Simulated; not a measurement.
**2 structures of Sn3Bi: ranking of polymorphs by energy from a Python script**

Wanted for 2 structures of Sn3Bi: a ranking of polymorphs by energy.

Computed with an electronic-structure code through its Python package. Level of theory: DFT r2SCAN, plane waves, PAW.

### 1 Starting point

Sn3Bi Pm-3m: The structure is cubic, space group Pm-3m (No. 221). The conventional cell has a = 4.893 Å, b = 4.893 Å, c = 4.893 Å, α = 90.00°, β = 90.00°, γ = 90.00°. Sn (site symmetry 4/mmm) is surrounded by 8 Sn at 3.46 Å and 4 Bi at 3.46 Å. Bi (site symmetry m-3m) has 12 Sn at 3.46 Å as nearest neighbours.

Sn3Bi Fm-3m: The structure is cubic, space group Fm-3m (No. 225). Conventional cell: a = 7.698 Å, b = 7.698 Å, c = 7.698 Å, α = 90.00°, β = 90.00°, γ = 90.00°. Sn (site symmetry m-3m) has 8 Sn at 3.33 Å as nearest neighbours. Around Sn (site symmetry -43m) lie 4 Sn at 3.33 Å and 4 Bi at 3.33 Å. Bi (site symmetry m-3m) is surrounded by 8 Sn at 3.33 Å.

The script holds or builds the structure itself.

### 2 Script

Contents of polymorphs_sn3bi.py:

```python
"""Relative energies of Sn3Bi phases, at the given cells."""

import dft as az
import numpy as np
import pandas as pd

PHASES = {
    "Pm-3m": (
        [[4.892745, 0.0, 0.0], [0.0, 4.892745, 0.0], [0.0, 0.0, 4.892745]],
        [
            ("Sn", [0.0, 0.5, 0.5]),
            ("Sn", [0.5, 0.0, 0.5]),
            ("Sn", [0.5, 0.5, 0.0]),
            ("Bi", [0.0, 0.0, 0.0]),
        ],
    ),
    "Fm-3m": (
        [[0.0, 3.849017, 3.849017], [3.849017, 0.0, 3.849017], [3.849017, 3.849017, 0.0]],
        [
            ("Sn", [0.0, 0.0, 0.0]),
            ("Sn", [0.25, 0.25, 0.25]),
            ("Sn", [0.75, 0.75, 0.75]),
            ("Bi", [0.5, 0.5, 0.5]),
        ],
    ),
}


def build(vectors, sites):
    crystal = az.Crystal(lattice=az.Lattice.of(vectors))
    for symbol, position in sites:
        crystal = crystal.atom(symbol, position)
    return crystal


def ground_state(name, crystal):
    calc = (
        crystal.calculation()
        .functional("r2SCAN")
        .basis(300)
        .accuracy("low")
        .scf(tolerance=1e-07, extra_bands=16)
        .kpoints(spacing=0.26)
        .occupations("fermi_dirac", width=0.1)
        .stress()
        .band_table()
    )
    return calc.run(threads=1)


def volume_per_atom(outcome):
    return abs(np.linalg.det(outcome.lattice.cell_ang)) / len(outcome.lattice.sites)


def pressure_gpa(outcome):
    return float(np.trace(outcome.report["stress_gpa"]) / 3)

phases = {name: build(*cell) for name, cell in PHASES.items()}

done = {name: ground_state(name, crystal) for name, crystal in phases.items()}

energy = {name: o.report["energy_sigma0_ev"] / len(o.lattice.sites) for name, o in done.items()}
lowest = min(energy.values())
rows = [(name, len(o.lattice.sites), 1000 * (energy[name] - lowest), volume_per_atom(o), pressure_gpa(o)) for name, o in done.items()]
rows.sort(key=lambda row: row[2])
print(pd.DataFrame(rows, columns=["phase", "atoms", "dE (meV/atom)", "V (A^3/atom)", "P (GPa)"]).round(4).to_string(index=False))
print("lowest in energy:", rows[0][0])
```

### 3 The calls as engine input

The package turns the script's settings into the engine's input (first run):

```yaml
crystal:
  lattice:
    - [4.892745, 0.0, 0.0]
    - [0.0, 4.892745, 0.0]
    - [0.0, 0.0, 4.892745]
  atoms:
    - { symbol: Sn, position: [0.0, 0.5, 0.5] }
    - { symbol: Sn, position: [0.5, 0.0, 0.5] }
    - { symbol: Sn, position: [0.5, 0.5, 0.0] }
    - { symbol: Bi, position: [0.0, 0.0, 0.0] }
accuracy: low
basis:
  ecutwfc: 300.0
kpoints:
  mp_grid:
    kspacing: 0.26
hamiltonian:
  xc: r2scan
scf:
  n_extra_bands: 16
  convergence:
    dr2_threshold: 1.0e-07
  occupations:
    method: fermi_dirac
    width: 0.1
output:
  stress: true
  eigenvalues: true
```

### 4 Running it

Command:

```console
$ python polymorphs_sn3bi.py
```

The log of the run:

```text
DeckWarning: basis.ecutwfc = 300 eV is below the records' recommended 500 eV, and the density's cutoff is lower with it unless basis.ecutrho_ratio is high enough to keep the records' density cutoff: compare with a run at a higher cutoff
DeckWarning: output.stress: scf.convergence.dr2_threshold = 1e-7 eV (the SCF's general default) is looser than the 4e-10 eV advised for a printed stress (1e-10 eV for each atom of the cell: 4). What an SCF threshold leaves in a stress goes as its square root, [...]
phase  atoms  dE (meV/atom)  V (A^3/atom)  P (GPa)
Fm-3m      4         0.0000       28.5115  -0.7743
Pm-3m      4        66.5048       29.2818  -0.9208
lowest in energy: Fm-3m
```

(Warnings from the package without file and line, shortened.)

Wall time 11 s (1 thread of Intel Xeon Platinum 8175M at 2.50GHz (Skylake/Cascade Lake), shared host); peak memory 0.57 GiB.

### 5 What changed from run to run

The engine's inputs for the other runs:

Run 2, against run 1:

```diff
@@ -3,3 +3,3 @@
-    - [4.892745, 0.0, 0.0]
-    - [0.0, 4.892745, 0.0]
-    - [0.0, 0.0, 4.892745]
+    - [0.0, 3.849017, 3.849017]
+    - [3.849017, 0.0, 3.849017]
+    - [3.849017, 3.849017, 0.0]
@@ -7,4 +7,4 @@
-    - { symbol: Sn, position: [0.0, 0.5, 0.5] }
-    - { symbol: Sn, position: [0.5, 0.0, 0.5] }
-    - { symbol: Sn, position: [0.5, 0.5, 0.0] }
-    - { symbol: Bi, position: [0.0, 0.0, 0.0] }
+    - { symbol: Sn, position: [0.0, 0.0, 0.0] }
+    - { symbol: Sn, position: [0.25, 0.25, 0.25] }
+    - { symbol: Sn, position: [0.75, 0.75, 0.75] }
+    - { symbol: Bi, position: [0.5, 0.5, 0.5] }
```

### 6 The runs side by side

The 2 runs, in the order started:

```
run  space group  energy from run 2 (meV/atom)  pressure (GPa)  SCF cycles  CPU time (s)
  1        Pm-3m                         66.50           -0.92           6           3.8
  2        Fm-3m                          0.00           -0.77           7           5.6
```

Energies are extrapolated to zero smearing width, as in the script. 

### 7 What came out

| quantity | value |
| --- | --- |
| runs compared | 2 |

What this shows: Runs 1, 2: each has a cutoff under the recommended one, so what rests on them isn't a property of the system. By space group at the end of each run: Fm-3m (+0 meV an atom, 28.5 Å³) and Pm-3m (+67 meV an atom, 29.3 Å³). What to keep in mind:
- The cutoff lies under the one recommended for these potentials.
- Under the recommended cutoff a pressure can be off by several GPa, even in sign.
- Pressure is positive in compression.
- Spin-orbit coupling, which matters for elements this heavy, is left out.
- The ranking holds among these structures alone, at zero temperature; the ground state may be another structure. Differences under about 40 meV an atom lie within the error of mesh and functional. Whether this is the phase that is stable at ambient conditions was not tested.
